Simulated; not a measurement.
# TiO2: symmetry broken, then relaxed, part 2 of 3

Aim: for TiO2, disturb the structure and relax it again.

DFT r2SCAN+U, scalar-relativistic, plane waves, PAW. The steps go on from the part before.

**5. Relaxing from there**

The input, input.yaml:

```yaml
crystal:
  lattice:
    - [-2.993279752, 3.2506748435, 3.2506748435]
    - [2.993279752, -3.2506748435, 3.2506748435]
    - [2.993279752, 3.2506748435, -3.2506748435]
  atoms:
    - { symbol: Ti, position: [0.5021014433, 0.7097213433, 0.7993126292] }
    - { symbol: Ti, position: [0.4998089597, 0.2536616961, 0.2455170337] }
    - { symbol: Ti, position: [-0.0001910403, 0.0036616961, 0.4955170337] }
    - { symbol: Ti, position: [-0.0001910403, 0.5036616961, -0.0044829663] }
    - { symbol: O, position: [0.3049651631, 0.3088178994, 0.4955170337] }
    - { symbol: O, position: [0.1946527563, 0.2536616961, 0.9403608303] }
    - { symbol: O, position: [0.3049651631, 0.8088178994, 0.9955170337] }
    - { symbol: O, position: [0.8049651631, 0.2536616961, 0.5506732371] }
    - { symbol: O, position: [0.1946527563, 0.7536616961, 0.4403608303] }
    - { symbol: O, position: [0.8049651631, 0.7536616961, 0.0506732371] }
    - { symbol: O, position: [0.6946527563, 0.1985054927, -0.0044829663] }
    - { symbol: O, position: [0.6946527563, 0.6985054927, 0.4955170337] }
basis:
  ecutwfc: 500
kpoints:
  mp_grid: { grid: [6, 6, 6] }
hamiltonian:
  xc: r2scan
  hubbard: { sites: [{ species: Ti, l: d, u_eff: 4.0 }] }
scf:
  occupations: { method: gaussian, width: 0.05 }
output:
  forces: true
  stress: true
  eigenvalues: true
relax:
  adjacent_minimum: "off"
  f_tol: 0.01
  max_steps: 80
  cell: { stress_tol: 0.1 }
```

Run with:

```bash
$ dft run input.yaml --threads 2 --pin off --max-ram 5120MiB --backend cpu --events-out ev --progress --plain --runs-dir out
```

Standard output:

```text
Warning: RAYON_NUM_THREADS=2 ignored (pool sized by the plan → 2); use --threads N
Ti: projections on atomic orbitals take those of the free atom [Ne] 3s2 3p6 3d2 4s2, of charge +0.00 (hamiltonian.pseudopotentials.projection_atoms); the dataset's partial waves leave at most 4.1e-7 of an orbital's norm unspanned inside its sphere
O: projections on atomic orbitals take those of the free atom [He] 2s2 2p4, of charge +0.00 (hamiltonian.pseudopotentials.projection_atoms); the dataset's partial waves leave at most 1.9e-8 of an orbital's norm unspanned inside its sphere
Engine: dft, x86_64-unknown-linux-gnu
Pseudopotentials: kind: paw
Pseudopotential: Ti, paw, valence charge 12, recommended cutoff 500 eV (meta_gga), Ti.paw
Pseudopotential: O, paw, valence charge 6, recommended cutoff 500 eV (meta_gga), O.paw
Functional definition: r2SCAN
  parameter k0 = 0.174
  parameter k1 = 0.065
  parameter a1 = 4.9479
  exchange = r2scan_x(k0 = k0, k1 = k1, a1 = a1)
  correlation = r2scan_c
Crystal: 12 atoms, lattice volume = 126.519 Å³
Basis set: ecut = 500 eV, 3167 PW (Γ), exchange–correlation on 180×180×180 points (64 copies of the dense FFT grid, shifted against one another)
Bands: 60, of which v1, the nominal top of the filled ones, is band 48 counted from 1 (47 counted from 0)
Symmetry: 1 space group operations
Space group: P1 (ITA 1), of the structure as read, at distance tolerance 5.0e-5 Å
k-points: 112 of 216 (time reversal used)
Non-local potential: Ti, projectors of the file, l = 0: 3, l = 1: 2, l = 2: 3, l = 3: 1
Non-local potential: O, projectors of the file, l = 0: 2, l = 1: 2, l = 2: 1
PAW form: soft (Blöchl's): semilocal exchange-correlation on the pseudo side does not see the compensation charge
PAW frozen core: Ti, regenerated for the run's functional (the file was generated under x = pbe(κ = 0.804, μ = 0.2195149727645171), c = pbe(β = 0.06672455060314922))
PAW frozen core: O, regenerated for the run's functional (the file was generated under x = pbe(κ = 0.804, μ = 0.2195149727645171), c = pbe(β = 0.06672455060314922))
PAW one-centre angular grid: Ti, 590 points (default); XC on 160 Gauss nodes
PAW one-centre angular grid: O, 302 points (default); XC on 160 Gauss nodes
Initial density: superposition of atomic densities (chi_scale 0.1, normalization cell, long waves of neutral atoms under a Hubbard term (reshape's long-wave potential 0.01 eV rms, cloud 2.26 Å wide))
Initial wavefunctions: pseudopotential atomic-orbital guess
Functional: x = r2scan, c = r2scan; τ floored in thin density (d = 2e-4 eV/Å³)
SCF iter   1: F=—  HF=-14572.105452 eV  |F-HF|=—  |Δ(HF+E_count)|=         —  Δρ=1.09e-1  dr2=1.56e1  dr2_τ=2.22e0  ethr=3.10e-3  ⟨swp⟩=5.0  Hψ=24993  notcnv=0
preconditioner: auto → Resta (q_TF=auto, 2.606 Å⁻¹)  ε∞=6.2  [insulator: Δε(μ)=3.498 eV  Ē_g=11.608 eV  σ=0.050 eV  W_gap=1.00  n_scr=42 (ndim 8)  ℏωp=26.4 eV  f_vac=0.000  D(μ)=0.00/eV (n_scr^D=0)  ε∞_Penn≈6.2]
SCF iter   2: F=—  HF=-14570.462755 eV  |F-HF|=—  |Δ(HF+E_count)|=    1.64e0  Δρ=5.10e-2  dr2=1.66e0  dr2_τ=7.72e-1  ethr=3.10e-3  ⟨swp⟩=3.0  Hψ=14410  notcnv=0  defer=467
SCF iter   3: F=—  HF=-14570.725845 eV  |F-HF|=—  |Δ(HF+E_count)|=   2.63e-1  Δρ=2.61e-2  dr2=5.88e-1  dr2_τ=4.11e-2  ethr=1.73e-3  ⟨swp⟩=2.8  Hψ=9587  notcnv=0  defer=467
SCF iter   4: F=—  HF=-14570.907729 eV  |F-HF|=—  |Δ(HF+E_count)|=   1.82e-1  Δρ=1.69e-2  dr2=2.87e-1  dr2_τ=3.01e-2  ethr=6.12e-4  ⟨swp⟩=2.1  Hψ=11399  notcnv=0  defer=541
SCF iter   5: F=—  HF=-14570.892812 eV  |F-HF|=—  |Δ(HF+E_count)|=   1.49e-2  Δρ=4.21e-3  dr2=2.29e-2  dr2_τ=1.41e-3  ethr=2.99e-4  ⟨swp⟩=2.5  Hψ=10649  notcnv=0  defer=541
SCF iter   6: F=—  HF=-14570.891490 eV  |F-HF|=—  |Δ(HF+E_count)|=   1.32e-3  Δρ=1.06e-3  dr2=1.60e-3  dr2_τ=1.43e-4  ethr=2.39e-5  ⟨swp⟩=2.8  Hψ=12098  notcnv=0  defer=549
SCF iter   7: F=—  HF=-14570.891782 eV  |F-HF|=—  |Δ(HF+E_count)|=   2.92e-4  Δρ=7.64e-4  dr2=7.05e-4  dr2_τ=7.27e-5  ethr=1.67e-6  ⟨swp⟩=2.0  Hψ=9195  notcnv=0  defer=549
SCF iter   8: F=—  HF=-14570.891691 eV  |F-HF|=—  |Δ(HF+E_count)|=   9.16e-5  Δρ=2.40e-4  dr2=7.42e-5  dr2_τ=6.90e-6  ethr=7.35e-7  ⟨swp⟩=2.0  Hψ=8971  notcnv=0  defer=549
SCF iter   9: F=—  HF=-14570.891813 eV  |F-HF|=—  |Δ(HF+E_count)|=   1.22e-4  Δρ=1.18e-4  dr2=1.94e-5  dr2_τ=1.34e-6  ethr=7.73e-8  ⟨swp⟩=2.0  Hψ=9834  notcnv=0  defer=549
SCF iter  10: F=—  HF=-14570.891810 eV  |F-HF|=—  |Δ(HF+E_count)|=   2.09e-6  Δρ=4.46e-5  dr2=2.58e-6  dr2_τ=1.55e-7  ethr=2.02e-8  ⟨swp⟩=2.0  Hψ=9187  notcnv=0  defer=549
SCF iter  11: F=—  HF=-14570.891810 eV  |F-HF|=—  |Δ(HF+E_count)|=   2.34e-7  Δρ=1.47e-5  dr2=2.43e-7  dr2_τ=3.86e-8  ethr=2.69e-9  ⟨swp⟩=2.0  Hψ=9643  notcnv=0  defer=549
SCF iter  12: F=-14570.891810 eV  HF=-14570.891810 eV  |F-HF|=7.53e-9  |Δ(HF+E_count)|=   2.74e-8  Δρ=3.99e-6  dr2=2.04e-8  dr2_τ=3.13e-9  ethr=1.04e-10  ⟨swp⟩=11.9  Hψ=27825  notcnv=0
SCF 1 converged in 12 iterations: F = -14570.891810 eV  dr2 = 2.04e-8
relax step   1: F+E_penalty+E_count = -14570.89181015 eV  Δ(F+E_penalty+E_count) = +0.000e0 eV  max|allowed force component| = 6.497e0 eV/Å  Δτ_max = 0.0000 Å  P = +5.271 GPa  Ω = 126.519 Å³  (12 SCF iters, dr2 threshold 1.00e-7 eV, accepted)
Crystal: 12 atoms, lattice volume = 127.255 Å³
Basis set: ecut = 500 eV, 3203 PW (Γ), exchange–correlation on 180×180×180 points (64 copies of the dense FFT grid, shifted against one another)
Initial density: handed on by an earlier stage of this run
Initial wavefunctions: those handed on with the density
iter 1 solved again at ethr=1.42e-4 eV; its pass at ethr=3.10e-3 eV (dr2=1.36e-1 eV) is discarded
SCF iter   1: F=—  HF=-14571.457363 eV  |F-HF|=—  |Δ(HF+E_count)|=         —  Δρ=1.60e-2  dr2=1.38e-1  dr2_τ=2.51e0  ethr=1.42e-4  ⟨swp⟩=1.0  Hψ=35932  notcnv=0
preconditioner: auto → Resta (q_TF=auto, 2.603 Å⁻¹)  ε∞=7.3  [insulator: Δε(μ)=2.793 eV  Ē_g=10.514 eV  σ=0.050 eV  W_gap=1.00  n_scr=42 (ndim 8)  ℏωp=26.3 eV  f_vac=0.020  D(μ)=0.00/eV (n_scr^D=0)  ε∞_Penn≈7.3]
SCF iter   2: F=—  HF=-14571.993540 eV  |F-HF|=—  |Δ(HF+E_count)|=   5.36e-1  Δρ=7.69e-3  dr2=2.67e-2  dr2_τ=6.01e-3  ethr=1.42e-4  ⟨swp⟩=2.2  Hψ=13123  notcnv=0
SCF iter   3: F=—  HF=-14572.004896 eV  |F-HF|=—  |Δ(HF+E_count)|=   1.14e-2  Δρ=2.89e-3  dr2=6.50e-3  dr2_τ=1.01e-3  ethr=2.78e-5  ⟨swp⟩=2.0  Hψ=11749  notcnv=0
SCF iter   4: F=—  HF=-14572.006610 eV  |F-HF|=—  |Δ(HF+E_count)|=   1.71e-3  Δρ=1.13e-3  dr2=1.84e-3  dr2_τ=2.32e-4  ethr=6.77e-6  ⟨swp⟩=2.0  Hψ=10846  notcnv=0
SCF iter   5: F=—  HF=-14572.006488 eV  |F-HF|=—  |Δ(HF+E_count)|=   1.22e-4  Δρ=3.88e-4  dr2=2.44e-4  dr2_τ=1.62e-5  ethr=1.92e-6  ⟨swp⟩=2.1  Hψ=9493  notcnv=0
SCF iter   6: F=—  HF=-14572.006612 eV  |F-HF|=—  |Δ(HF+E_count)|=   1.24e-4  Δρ=1.86e-4  dr2=4.47e-5  dr2_τ=4.52e-6  ethr=2.54e-7  ⟨swp⟩=2.0  Hψ=9792  notcnv=0
SCF iter   7: F=—  HF=-14572.006609 eV  |F-HF|=—  |Δ(HF+E_count)|=   2.79e-6  Δρ=5.62e-5  dr2=3.71e-6  dr2_τ=3.85e-7  ethr=4.65e-8  ⟨swp⟩=2.0  Hψ=10417  notcnv=0
SCF iter   8: F=-14572.006609 eV  HF=-14572.006609 eV  |F-HF|=3.46e-7  |Δ(HF+E_count)|=   5.43e-7  Δρ=2.50e-5  dr2=7.20e-7  dr2_τ=8.91e-8  ethr=1.25e-9  ⟨swp⟩=6.8  Hψ=26548  notcnv=0
SCF 2 converged in 8 iterations: F = -14572.006609 eV  dr2 = 7.20e-7
relax step   2: F+E_penalty+E_count = -14572.00660907 eV  Δ(F+E_penalty+E_count) = -1.115e0 eV  max|allowed force component| = 2.866e0 eV/Å  Δτ_max = 0.1634 Å  P = +1.497 GPa  Ω = 127.255 Å³  energy of the carried Pulay correction = -5.356e-4 eV  (8 SCF iters, dr2 threshold 1.20e-6 eV, accepted)
Crystal: 12 atoms, lattice volume = 126.248 Å³
Basis set: ecut = 500 eV, 3195 PW (Γ), exchange–correlation on 180×180×180 points (64 copies of the dense FFT grid, shifted against one another)
iter 1 solved again at ethr=2.31e-4 eV; its pass at ethr=3.10e-3 eV (dr2=2.22e-1 eV) is discarded
SCF iter   1: F=—  HF=-14571.902900 eV  |F-HF|=—  |Δ(HF+E_count)|=         —  Δρ=1.80e-2  dr2=2.24e-1  dr2_τ=4.34e0  ethr=2.31e-4  ⟨swp⟩=1.2  Hψ=34611  notcnv=0
preconditioner: auto → Resta (q_TF=auto, 2.607 Å⁻¹)  ε∞=7.4  [insulator: Δε(μ)=2.778 eV  Ē_g=10.476 eV  σ=0.050 eV  W_gap=1.00  n_scr=42 (ndim 8)  ℏωp=26.4 eV  f_vac=0.015  D(μ)=0.00/eV (n_scr^D=0)  ε∞_Penn≈7.4]
SCF iter   2: F=—  HF=-14572.363863 eV  |F-HF|=—  |Δ(HF+E_count)|=   4.61e-1  Δρ=9.72e-3  dr2=5.90e-2  dr2_τ=7.05e-3  ethr=2.31e-4  ⟨swp⟩=2.6  Hψ=13255  notcnv=0
SCF iter   3: F=—  HF=-14572.368337 eV  |F-HF|=—  |Δ(HF+E_count)|=   4.47e-3  Δρ=3.85e-3  dr2=1.47e-2  dr2_τ=2.41e-3  ethr=6.14e-5  ⟨swp⟩=2.0  Hψ=11390  notcnv=0
SCF iter   4: F=—  HF=-14572.368182 eV  |F-HF|=—  |Δ(HF+E_count)|=   1.55e-4  Δρ=1.19e-3  dr2=1.27e-3  dr2_τ=1.69e-4  ethr=1.53e-5  ⟨swp⟩=2.0  Hψ=11328  notcnv=0
SCF iter   5: F=—  HF=-14572.368656 eV  |F-HF|=—  |Δ(HF+E_count)|=   4.74e-4  Δρ=4.97e-4  dr2=2.40e-4  dr2_τ=2.03e-5  ethr=1.32e-6  ⟨swp⟩=2.0  Hψ=9467  notcnv=0
SCF iter   6: F=—  HF=-14572.368877 eV  |F-HF|=—  |Δ(HF+E_count)|=   2.21e-4  Δρ=2.29e-4  dr2=5.39e-5  dr2_τ=8.27e-6  ethr=2.50e-7  ⟨swp⟩=2.0  Hψ=10281  notcnv=0
SCF iter   7: F=—  HF=-14572.368871 eV  |F-HF|=—  |Δ(HF+E_count)|=   6.21e-6  Δρ=7.26e-5  dr2=6.16e-6  dr2_τ=6.17e-7  ethr=5.61e-8  ⟨swp⟩=2.0  Hψ=10217  notcnv=0
SCF iter   8: F=-14572.368871 eV  HF=-14572.368872 eV  |F-HF|=4.48e-7  |Δ(HF+E_count)|=   8.99e-7  Δρ=2.43e-5  dr2=9.35e-7  dr2_τ=7.80e-8  ethr=1.25e-9  ⟨swp⟩=6.4  Hψ=27046  notcnv=0
SCF 3 converged in 8 iterations: F = -14572.368871 eV  dr2 = 9.35e-7
relax step   3: F+E_penalty+E_count = -14572.36887139 eV  Δ(F+E_penalty+E_count) = -3.623e-1 eV  max|allowed force component| = 3.987e-1 eV/Å  Δτ_max = 0.2000 Å  P = +0.388 GPa  Ω = 126.248 Å³  energy of the carried Pulay correction = +1.979e-4 eV  (8 SCF iters, dr2 threshold 1.20e-6 eV, accepted)
[... 13 lines left out ...]
relax step   4: F+E_penalty+E_count = -14572.41242535 eV  Δ(F+E_penalty+E_count) = -4.355e-2 eV  max|allowed force component| = 7.786e-3 eV/Å  Δτ_max = 0.0698 Å  P = -0.080 GPa  Ω = 126.564 Å³  energy of the carried Pulay correction = -3.289e-5 eV  (8 SCF iters, dr2 threshold 1.20e-6 eV, accepted)
[... 11 lines left out ...]
relax step   5: F+E_penalty+E_count = -14572.41264096 eV  Δ(F+E_penalty+E_count) = -2.156e-4 eV  max|allowed force component| = 1.833e-3 eV/Å  Δτ_max = 0.0065 Å  P = +0.013 GPa  Ω = 126.520 Å³  energy of the carried Pulay correction = -8.637e-7 eV  (7 SCF iters, dr2 threshold 4.76e-8 eV, accepted)
Initial wavefunctions: pseudopotential atomic-orbital guess (no wavefunctions were taken with the density)
iter 1 solved again at ethr=8.03e-9 eV; its pass at ethr=3.10e-3 eV (dr2=7.71e-6 eV) is discarded
SCF iter   1: F=—  HF=-14572.412635 eV  |F-HF|=—  |Δ(HF+E_count)|=         —  Δρ=4.92e-6  dr2=1.27e-8  dr2_τ=1.90e-9  ethr=8.03e-9  ⟨swp⟩=4.0  Hψ=46451  notcnv=0
preconditioner: auto → Resta (q_TF=auto, 2.606 Å⁻¹)  ε∞=7.4  [insulator: Δε(μ)=2.699 eV  Ē_g=10.429 eV  σ=0.050 eV  W_gap=1.00  n_scr=42 (ndim 8)  ℏωp=26.4 eV  f_vac=0.017  D(μ)=0.00/eV (n_scr^D=0)  ε∞_Penn≈7.4]
SCF iter   2: F=—  HF=-14572.412635 eV  |F-HF|=—  |Δ(HF+E_count)|=   5.97e-9  Δρ=2.74e-6  dr2=4.28e-9  dr2_τ=4.02e-10  ethr=1.32e-11  ⟨swp⟩=2.8  Hψ=10283  notcnv=0
SCF iter   3: F=—  HF=-14572.412635 eV  |F-HF|=—  |Δ(HF+E_count)|=   1.16e-9  Δρ=1.61e-6  dr2=3.00e-9  dr2_τ=4.21e-10  ethr=4.46e-12  ⟨swp⟩=2.0  Hψ=10295  notcnv=0
SCF iter   4: F=-14572.412635 eV  HF=-14572.412635 eV  |F-HF|=1.09e-11  |Δ(HF+E_count)|=  4.86e-10  Δρ=3.73e-7  dr2=1.64e-10  dr2_τ=1.71e-11  ethr=1.00e-12  ⟨swp⟩=3.8  Hψ=26143  notcnv=0
SCF 6 converged in 4 iterations: F = -14572.412635 eV  dr2 = 1.64e-10
relax step   6: F+E_penalty+E_count = -14572.41263522 eV  Δ(F+E_penalty+E_count) = +5.737e-6 eV  max|allowed force component| = 1.827e-3 eV/Å  Δτ_max = 0.0000 Å  P = +0.001 GPa  Ω = 126.520 Å³  stress off target by 1.02e-2 GPa  SCF on the basis re-selected at this cell (its energy is not comparable with the rows above)  (4 SCF iters)
basis re-selected at this cell: Δ(F+E_penalty+E_count) = +5.737e-6 eV, ΔP = -0.012 GPa vs the last step (what re-selecting the basis moved, of the pressure what is left beyond the Pulay correction that the steps carried, after the strain that the cell walked since its last selection, with what the two solves' SCF thresholds leave and, on support functions, any second-order correction that the steps lacked; it is no measure of the basis error at this ecutwfc). This SCF's stress stands 1.02e-2 GPa from its target on what of the cell is left free (relax.cell.stress_tol is 1.00e-1 GPa) and its largest allowed force component is 1.83e-3 eV/Å (relax.f_tol is 1.00e-2 eV/Å): within both
SCF converged after 4 iterations
Free energy (F): -14572.412635 eV
Harris-Foulkes:  -14572.412635 eV  (|F-HF|=1.09e-11)
Internal energy: -14572.412635 eV  (E = F + TS)
E sigma→0 (E₀):  -14572.412635 eV
Fermi energy:    10.335099 eV
--- Per-component energies (eV) ---
  E_band       = -900.840024
  E_kinetic    = 2499.345681
  E_local      = -6169.211181  (includes V_loc(G=0)·N_el)
  E_nonlocal   = 377.651680
  E_hartree    = 2334.612313
  E_xc         = -966.822720
  E_vxc        = -1387.576488  (∫ρ·V_xc dr)
  E_hubbard    = 12.232124  (on-site DFT+U / exact-exchange correction)
  E_vhub       = 8.560303  (the Hubbard potential's part of the band-sum identity)
  E_paw        = -5491.262965  (= ΣΔE_a)
  E_vpaw       = -989.989766  (= ΣTr[D̂ρ^β])
  E_aug_tail   = 0.009507  (compensation charges beyond the density's cutoff)
  E_vtau       = 91.145785  (kinetic-family band-sum trace: ∫τ·v_τ [+ j·A + Jᵃ·Aᵃ] dr)
  E_ewald      = -7167.697717
  E_core_change = -1.269356  (= ΣΔE_core)
  E_smearing   = -0.000000  (= −TS)
  E_closure    = -0.000000  (closes the sum)
  Σ components = -14572.412635   (vs F -14572.412635, Δ=0.00e0)
--- Forces (eV/Å), atoms counted from 1 ---
  atom   1  Ti     0.00038025    -0.00024152    -0.00012612
  atom   2  Ti    -0.00075029    -0.00031201    -0.00028195
  atom   3  Ti    -0.00099013    -0.00024768    -0.00022389
  atom   4  Ti     0.00182704    -0.00025589    -0.00040711
  atom   5  O     -0.00033218     0.00088306     0.00009338
  atom   6  O      0.00011550    -0.00059919    -0.00032359
  atom   7  O      0.00069792     0.00091867     0.00008391
  atom   8  O     -0.00079202     0.00082108     0.00067505
  atom   9  O      0.00043284    -0.00130931    -0.00115635
  atom  10  O     -0.00055814     0.00152092     0.00124160
  atom  11  O     -0.00064373    -0.00055728     0.00031354
  atom  12  O      0.00061281    -0.00062111     0.00011146
  max |Σ_I F_I| component: 2.66e-7 eV/Å
--- Stress (GPa, compression-positive) ---
        0.005492      -0.003965      -0.002275
       -0.003965       0.005387       0.002732
       -0.002275       0.002732      -0.006392
  P = ⅓ Tr σ = 0.0015 GPa (0.015 kbar)
--- Band table (eV; the first three rows and the last of 112) ---
  k-point 0: bands = ["-51.3228", "-51.3050", "-51.2802", "-51.2799", "-26.6731", "-26.6728", "-26.5011", "-26.5009", "-26.3690", "-26.3688", "-26.3618", "-26.3615", "-26.3473", "-26.3472", "-26.3029", "-26.2704", "-10.3321", "-9.0523", "-8.9309", "-8.9307", "-8.7697", "-8.7694", "-8.4457", "-8.4455", "3.1581", "3.5944", "4.1607", "4.1607", "4.2912", "4.2996", "4.2997", "4.9970", "4.9974", "5.3075", "5.3076", "6.1021", "6.1022", "6.2626", "6.2665", "6.7171", "7.7231", "7.7235", "8.1020", "8.2324", "8.2325", "8.4564", "8.4569", "8.9858", "11.7189", "11.9573", "12.1730", "12.2124", "12.2130", "12.3335", "12.3340", "12.7752", "12.7754", "12.9631", "12.9634", "13.4400"]
  k-point 1: bands = ["-51.3200", "-51.3041", "-51.2826", "-51.2823", "-26.6506", "-26.6477", "-26.4944", "-26.4852", "-26.3895", "-26.3854", "-26.3566", "-26.3498", "-26.3488", "-26.3459", "-26.3267", "-26.2981", "-10.2154", "-9.0237", "-8.9979", "-8.8994", "-8.8352", "-8.7379", "-8.5183", "-8.4792", "3.3240", "3.7309", "4.0736", "4.2159", "4.2968", "4.3836", "4.4243", "4.9324", "4.9359", "5.2805", "5.4447", "6.2444", "6.2502", "6.2585", "6.4386", "6.5744", "7.5514", "7.6358", "7.6888", "8.0566", "8.1602", "8.1752", "8.2836", "8.8774", "11.8905", "12.1487", "12.1539", "12.1642", "12.3415", "12.3696", "12.4330", "12.7141", "12.8869", "12.9042", "12.9973", "13.6349"]
  k-point 2: bands = ["-51.3119", "-51.3010", "-51.2898", "-51.2883", "-26.5875", "-26.5787", "-26.4759", "-26.4492", "-26.4186", "-26.4024", "-26.3969", "-26.3851", "-26.3524", "-26.3516", "-26.3426", "-26.3411", "-9.9031", "-9.1530", "-8.9552", "-8.9535", "-8.8130", "-8.7398", "-8.6830", "-8.5705", "3.6189", "4.1219", "4.1959", "4.2698", "4.3111", "4.4937", "4.5659", "4.8496", "5.1941", "5.2119", "5.6782", "5.8387", "6.4575", "6.5003", "6.5195", "6.7192", "6.7903", "7.0365", "7.4394", "7.7245", "7.8869", "7.8935", "8.1515", "8.5706", "12.0377", "12.0808", "12.1233", "12.5380", "12.5605", "12.6722", "12.6730", "12.7001", "12.7787", "12.8830", "13.1921", "13.5375"]
  k-point 111: bands = ["-51.3102", "-51.3099", "-51.2790", "-51.2787", "-26.6741", "-26.6738", "-26.5117", "-26.5115", "-26.3675", "-26.3673", "-26.3608", "-26.3605", "-26.3407", "-26.3406", "-26.2867", "-26.2864", "-9.5977", "-9.5973", "-8.8872", "-8.8869", "-8.8475", "-8.8473", "-8.5733", "-8.5731", "3.3750", "3.3753", "4.3446", "4.3448", "4.9290", "4.9293", "5.1257", "5.1259", "5.3762", "5.3765", "5.9728", "5.9729", "6.0848", "6.0850", "6.6875", "6.6879", "6.9859", "6.9863", "7.4445", "7.4448", "7.4718", "7.4722", "7.7995", "7.7996", "11.6849", "11.6851", "12.2318", "12.2319", "12.6127", "12.6132", "12.8944", "12.8947", "13.2330", "13.2333", "13.3737", "13.3741"]
Occupation matrices written to <dir>
--- Relaxed structure (5 steps of the walk, 5 accepted, 1 SCFs on fresh bases) ---
  F+E_penalty+E_count = -14572.41263522 eV   max|allowed force component| = 1.827e-3 eV/Å   (the final SCF, on the basis selected at the relaxed cell)
  cell:  # Å, volume = 126.5198 Å³
    - [-2.9930170769340614, 3.250256443139299, 3.250374101220277]
    - [2.9930667664218764, -3.251105509343626, 3.2512689223970095]
    - [2.993152567434587, 3.2512302714288355, -3.2512231674246035]
  atoms:
    - { symbol: Ti, position: [0.5000245199300437, 0.7500202064908079, 0.7500151620130259] }
    - { symbol: Ti, position: [0.5000089400398617, 0.25000824031902413, 0.2500204744764937] }
    - { symbol: Ti, position: [1.7061862520317828e-5, 1.3514332131703277e-6, 0.4999998827134426] }
    - { symbol: Ti, position: [1.7710459587816363e-5, 0.49999251449880644, -1.2506447455803982e-5] }
    - { symbol: O, position: [0.3050078748979115, 0.30517815846045526, 0.4998700098055472] }
    - { symbol: O, position: [0.19494965361621328, 0.25010770750126143, 0.9448309765350021] }
    - { symbol: O, position: [0.30500575361151255, 0.805140805704534, 0.9998288319674893] }
    - { symbol: O, position: [0.8049984147503753, 0.24985332262381058, 0.5551698447562107] }
    - { symbol: O, position: [0.1950137406282737, 0.7501609960382385, 0.4448304531608626] }
    - { symbol: O, position: [0.8050069351752766, 0.7498669864078661, 0.055164822329147954] }
    - { symbol: O, position: [0.6949712526602227, 0.19485645573501004, 0.00016217711297841273] }
    - { symbol: O, position: [0.6949781423682002, 0.6948132549869728, 0.5001198714772559] }
```

Run time: 6.1 min. Hardware: 2 threads of Intel Xeon Platinum 8488C (Sapphire Rapids), shared host; peak memory 2.1 GiB.

The steps of the relaxation:

| step | energy from step 1 (eV/cell) | largest force component (eV/Å) | pressure (GPa) | volume (Å³) |
| --- | --- | --- | --- | --- |
| 1 | 0.0000 | 6.4969 | 5.27 | 126.52 |
| 2 | -1.1148 | 2.8656 | 1.50 | 127.25 |
| 3 | -1.4771 | 0.3987 | 0.39 | 126.25 |
| 4 | -1.5206 | 0.0078 | -0.08 | 126.56 |
| 5 | -1.5208 | 0.0018 | 0.01 | 126.52 |
| 6 | -1.5208 | 0.0018 | 0.00 | 126.52 |

Step 1 is the start. Step 6 repeats the geometry before it on a plane-wave basis chosen anew for that cell, so its energy need not be comparable with the rows above.

|  | before | after | change |
| --- | --- | --- | --- |
| a (Å) | 5.486 | 5.485 | 0.0 % |
| b (Å) | 5.486 | 5.486 | 0.0 % |
| c (Å) | 5.486 | 5.486 | 0.0 % |
| α (°) | 113.86 | 113.87 | 0.0 % |
| volume (Å³/atom) | 10.54 | 10.54 | 0.0 % |
| shortest distance (Å) | 1.688 | 1.961 | +16.2 % |
| space group (0.01 Å) | P1 | P4_2/mnm | changed |

[end of part 2 of 3]
